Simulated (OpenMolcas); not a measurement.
# Re⁴⁺ among point charges: CASSCF and CASPT2 levels and susceptibility, part 2 of 2

How does a field of 6 point charges split the states of Re⁴⁺, and what χT follows?

OpenMolcas 26.06; ANO-RCC-VDZP, DKH2, active space 3 electrons in 5 orbitals (5d), orbitals: per spin and parity. Surroundings: 6 point charges of -1.7 e arranged as an octahedron (Oh), 2.38 Å from the ion. Earlier steps stand in the parts before.

## 6. CASPT2: IPEA 0.25, imaginary shift 0.1 (closed shells correlated: 5s 5p)

a.inp reads:

```
>>> COPY JOB001 $Project.JobIph
&CASPT2
Multistate=10 1 2 3 4 5 6 7 8 9 10
NoMult
Frozen=14 16
IPEA=0.25
Imaginary=0.1
MaxIter=60
WThr=0.0 0.3 0.05
PrWF=0.5
NoMix
>>> COPY JOB002 $Project.JobIph
&CASPT2
Multistate=40 1 2 3 4 5 6 7 8 9 10 11 12 13 14 15 16 17 18 19 20 21 22
23 24 25 26 27 28 29 30 31 32 33 34 35 36 37 38 39 40
NoMult
Frozen=14 16
IPEA=0.25
Imaginary=0.1
MaxIter=60
WThr=0.0 0.3 0.05
PrWF=0.5
NoMix
```

Standard output:

```text
Orbital specifications:
      -----------------------

      Symmetry species                           1   2
                                                ag  au
      Frozen orbitals                           14  16
      Inactive orbitals                          1   3
      Active orbitals                            5   0
      Secondary orbitals                        16  13
      Deleted orbitals                           0   0
      Number of basis functions                 36  32
Type of calculation                        SS-CASPT2
      Fock operator                              state-specific
      IPEA shift                                 0.25
      Real shift                                 0.00
      Imaginary shift                            0.10
      The input orbitals will be transformed to quasi-canonical
Reference energy:      -16682.4415846571
      E2 (Non-variational):      -0.1739229621
      Shift correction:          -0.0000555790
      E2 (Variational):          -0.1739785411
      Total energy:          -16682.6155631983
      Residual norm:              0.0000008642
      Reference weight:           0.97146
      Contributions to the CASPT2 correlation energy
      Active & Virtual Only:         -0.0089315942
      One Inactive Excited:          -0.0740333329
      Two Inactive Excited:          -0.0909580349
Reference energy:      -16682.4182165879
      E2 (Non-variational):      -0.1737613727
      Shift correction:          -0.0000554113
      E2 (Variational):          -0.1738167840
      Total energy:          -16682.5920333720
      Residual norm:              0.0000000391
      Reference weight:           0.97148
      Contributions to the CASPT2 correlation energy
      Active & Virtual Only:         -0.0089065497
      One Inactive Excited:          -0.0742935488
      Two Inactive Excited:          -0.0905612742
::    CASPT2 Root  1     Total energy: -16682.61556320
::    CASPT2 Root  2     Total energy: -16682.59203337
::    CASPT2 Root  3     Total energy: -16682.59193187
::    CASPT2 Root  4     Total energy: -16682.59231106
::    CASPT2 Root  5     Total energy: -16682.57548758
::    CASPT2 Root  6     Total energy: -16682.57518933
::    CASPT2 Root  7     Total energy: -16682.57492949
::    CASPT2 Root  8     Total energy: -16682.53618463
::    CASPT2 Root  9     Total energy: -16682.53573328
::    CASPT2 Root 10     Total energy: -16682.53573681
Orbital specifications:
      -----------------------

      Symmetry species                           1   2
                                                ag  au
      Frozen orbitals                           14  16
      Inactive orbitals                          1   3
      Active orbitals                            5   0
      Secondary orbitals                        16  13
      Deleted orbitals                           0   0
      Number of basis functions                 36  32
Type of calculation                        SS-CASPT2
      Fock operator                              state-specific
      IPEA shift                                 0.25
      Real shift                                 0.00
      Imaginary shift                            0.10
      The input orbitals will be transformed to quasi-canonical
Reference energy:      -16682.3725572643
      E2 (Non-variational):      -0.1797385914
      Shift correction:          -0.0000975962
      E2 (Variational):          -0.1798361876
      Total energy:          -16682.5523934519
      Residual norm:              0.0000007781
      Reference weight:           0.96827
      Contributions to the CASPT2 correlation energy
      Active & Virtual Only:         -0.0126185638
      One Inactive Excited:          -0.0749226233
      Two Inactive Excited:          -0.0921974043
Reference energy:      -16682.3725572643
      E2 (Non-variational):      -0.1797319627
      Shift correction:          -0.0000976001
      E2 (Variational):          -0.1798295627
      Total energy:          -16682.5523868270
      Residual norm:              0.0000007789
      Reference weight:           0.96828
      Contributions to the CASPT2 correlation energy
      Active & Virtual Only:         -0.0126187636
      One Inactive Excited:          -0.0749158202
      Two Inactive Excited:          -0.0921973789
::    CASPT2 Root  1     Total energy: -16682.55239345
::    CASPT2 Root  2     Total energy: -16682.55238683
::    CASPT2 Root  3     Total energy: -16682.54944795
::    CASPT2 Root  4     Total energy: -16682.54943153
::    CASPT2 Root  5     Total energy: -16682.54952906
::    CASPT2 Root  6     Total energy: -16682.53810609
::    CASPT2 Root  7     Total energy: -16682.53582527
::    CASPT2 Root  8     Total energy: -16682.53592006
::    CASPT2 Root  9     Total energy: -16682.53565409
::    CASPT2 Root 10     Total energy: -16682.52415258
::    CASPT2 Root 11     Total energy: -16682.52417350
::    CASPT2 Root 12     Total energy: -16682.52415908
::    CASPT2 Root 13     Total energy: -16682.52402251
::    CASPT2 Root 14     Total energy: -16682.52425459
::    CASPT2 Root 15     Total energy: -16682.52428266
::    CASPT2 Root 16     Total energy: -16682.51696302
::    CASPT2 Root 17     Total energy: -16682.51728624
::    CASPT2 Root 18     Total energy: -16682.51144427
::    CASPT2 Root 19     Total energy: -16682.51170038
::    CASPT2 Root 20     Total energy: -16682.51164594
::    CASPT2 Root 21     Total energy: -16682.49687817
::    CASPT2 Root 22     Total energy: -16682.49688905
::    CASPT2 Root 23     Total energy: -16682.49668166
::    CASPT2 Root 24     Total energy: -16682.49592118
::    CASPT2 Root 25     Total energy: -16682.49642509
::    CASPT2 Root 26     Total energy: -16682.49641432
::    CASPT2 Root 27     Total energy: -16682.47828231
::    CASPT2 Root 28     Total energy: -16682.47846500
::    CASPT2 Root 29     Total energy: -16682.47089587
::    CASPT2 Root 30     Total energy: -16682.46847892
```

This run took 5 s in all on 1 thread, shared host.

SS-CASPT2: lowest energy less the reference's lowest, -0.1740 hartree; reference weights 0.962 to 0.972.

Spin-free states, with their symmetry labels:

| state | degeneracy | E (cm-1) | free-ion L (%) |
| --- | --- | --- | --- |
| 4A2 | 1 | 0 | F (100) |
| 4T2 | 3 | 5151 | F (100) |
| 4T1 | 3 | 8858 | F (96) |
| 2E | 2 | 13865 | G (73) |
| 2T1 | 3 | 14506 | G (62) |
| 2A1 | 1 | 17000 | G (100) |
| 4T1 | 3 | 17487 | P (96) |
| 2T2 | 3 | 17506 | G (71) |
| 2T1 | 3 | 20055 | H (51) |
| 2T2 | 3 | 20060 | H (71) |
| 2E | 2 | 21605 | H (53) |
| 2T1 | 3 | 22818 | P (51) |
| 2T1 | 3 | 26062 | H (80) |
| 2T2 | 3 | 26185 | D (65) |
| 2E | 2 | 30110 | D (44) |
| 2A2 | 1 | 31751 | F (100) |
| 2T2 | 3 | 32282 | F (95) |
| 2T1 | 3 | 34432 | F (94) |
| 2E | 2 | 48716 | D (99) |
| 2T2 | 3 | 50768 | D (96) |

With spin-orbit coupling:

```json
{"E (cm-1)": "0", "Degeneracy": "4", "Label": "Γ8", "2S+1": "4", "g": ""}
{"E (cm-1)": "6100", "Degeneracy": "4", "Label": "Γ8", "2S+1": "4", "g": ""}
{"E (cm-1)": "7770", "Degeneracy": "2", "Label": "Γ7", "2S+1": "4", "g": "0.40 0.40 0.40"}
{"E (cm-1)": "10830", "Degeneracy": "4", "Label": "Γ8", "2S+1": "4", "g": ""}
{"E (cm-1)": "10840", "Degeneracy": "2", "Label": "Γ6", "2S+1": "4", "g": "2.85 2.85 2.85"}
{"E (cm-1)": "12510", "Degeneracy": "2", "Label": "Γ7", "2S+1": "4", "g": "2.32 2.32 2.32"}
{"E (cm-1)": "12950", "Degeneracy": "4", "Label": "Γ8", "2S+1": "2", "g": ""}
{"E (cm-1)": "14130", "Degeneracy": "4", "Label": "Γ8", "2S+1": "4", "g": ""}
{"E (cm-1)": "15890", "Degeneracy": "2", "Label": "Γ6", "2S+1": "4", "g": "4.07 4.07 4.07"}
{"E (cm-1)": "16940", "Degeneracy": "4", "Label": "Γ8", "2S+1": "4", "g": ""}
{"E (cm-1)": "16970", "Degeneracy": "2", "Label": "Γ6", "2S+1": "2", "g": "1.81 1.81 1.81"}
{"E (cm-1)": "20760", "Degeneracy": "4", "Label": "Γ8", "2S+1": "2", "g": ""}
{"E (cm-1)": "21460", "Degeneracy": "2", "Label": "Γ6", "2S+1": "2", "g": "1.12 1.12 1.12"}
{"E (cm-1)": "22570", "Degeneracy": "4", "Label": "Γ8", "2S+1": "2", "g": ""}
{"E (cm-1)": "23230", "Degeneracy": "2", "Label": "Γ7", "2S+1": "2", "g": "2.44 2.44 2.44"}
{"E (cm-1)": "23870", "Degeneracy": "4", "Label": "Γ8", "2S+1": "2", "g": ""}
{"E (cm-1)": "24550", "Degeneracy": "2", "Label": "Γ7", "2S+1": "4", "g": "2.51 2.51 2.51"}
{"E (cm-1)": "24630", "Degeneracy": "2", "Label": "Γ6", "2S+1": "2", "g": "3.10 3.10 3.10"}
{"E (cm-1)": "24810", "Degeneracy": "4", "Label": "Γ8", "2S+1": "4", "g": ""}
{"E (cm-1)": "28380", "Degeneracy": "2", "Label": "Γ6", "2S+1": "2", "g": "1.44 1.44 1.44"}
{"E (cm-1)": "29060", "Degeneracy": "4", "Label": "Γ8", "2S+1": "2", "g": ""}
{"E (cm-1)": "29590", "Degeneracy": "2", "Label": "Γ7", "2S+1": "2", "g": "3.59 3.59 3.59"}
{"E (cm-1)": "29650", "Degeneracy": "4", "Label": "Γ8", "2S+1": "2", "g": ""}
{"E (cm-1)": "31000", "Degeneracy": "4", "Label": "Γ8", "2S+1": "2", "g": ""}
```

Powder χT (cm³ K/mol): 0.11 at 2 K, 0.11 at 5 K, 0.11 at 10 K, 0.11 at 20 K, 0.11 at 50 K, 0.12 at 100 K, 0.13 at 150 K, 0.13 at 200 K, 0.14 at 250 K, 0.15 at 300 K.

## 7. The methods side by side

A. CASSCF
B. SS-CASPT2, IPEA 0.25, imaginary shift 0.1 (closed shells correlated: 5s 5p)

| method | ground state | first state of that spin (cm-1) | first gap with spin-orbit (cm-1) | χT at 300 K |
| --- | --- | --- | --- | --- |
| A | 4A2 | 4T2 5129 | 6034.0 | 0.15 |
| B | 4A2 | 4T2 5151 | 6100.5 | 0.15 |

## 8. Results

The summary covers parts 1 to 2.

```
                                            quantity                                                                        value
                                              method  SS-CASPT2, IPEA 0.25, imaginary shift 0.1 (closed shells correlated: 5s 5p)
                              spin-free ground state                                              4A2, 1-fold in its orbital part
first state of the same spin within the active space                                                             4T2 at 5150 cm⁻¹
                                        lowest level                                                                    4-fold Γ8
                                          next level                                                                  6100.5 cm⁻¹
                                         χT at 300 K                                                               0.15 cm³ K/mol
                           effective moment at 300 K                                                                      1.08 μB
```

Cost by method:

| method | time of its own steps | time with the reference |
| --- | --- | --- |
| A. CASSCF | 11 s | 11 s |
| B. SS-CASPT2, IPEA 0.25, imaginary shift 0.1, +5s 5p | 5 s | 16 s |

Times are of one thread on a shared host.

**Reading.** The spin-free ground state (4A2) comes to 100 % from free-ion F terms and keeps the highest spin of the shell. χT at 300 K is 0.15, against 1.88 cm³ K/mol for the spin alone, so spin-orbit coupling lowers it. CASPT2 does not keep the components of a term degenerate, and the means are used. The field of point charges can differ much from that of real complexes. This is an electrostatic model: the charges have no orbitals.
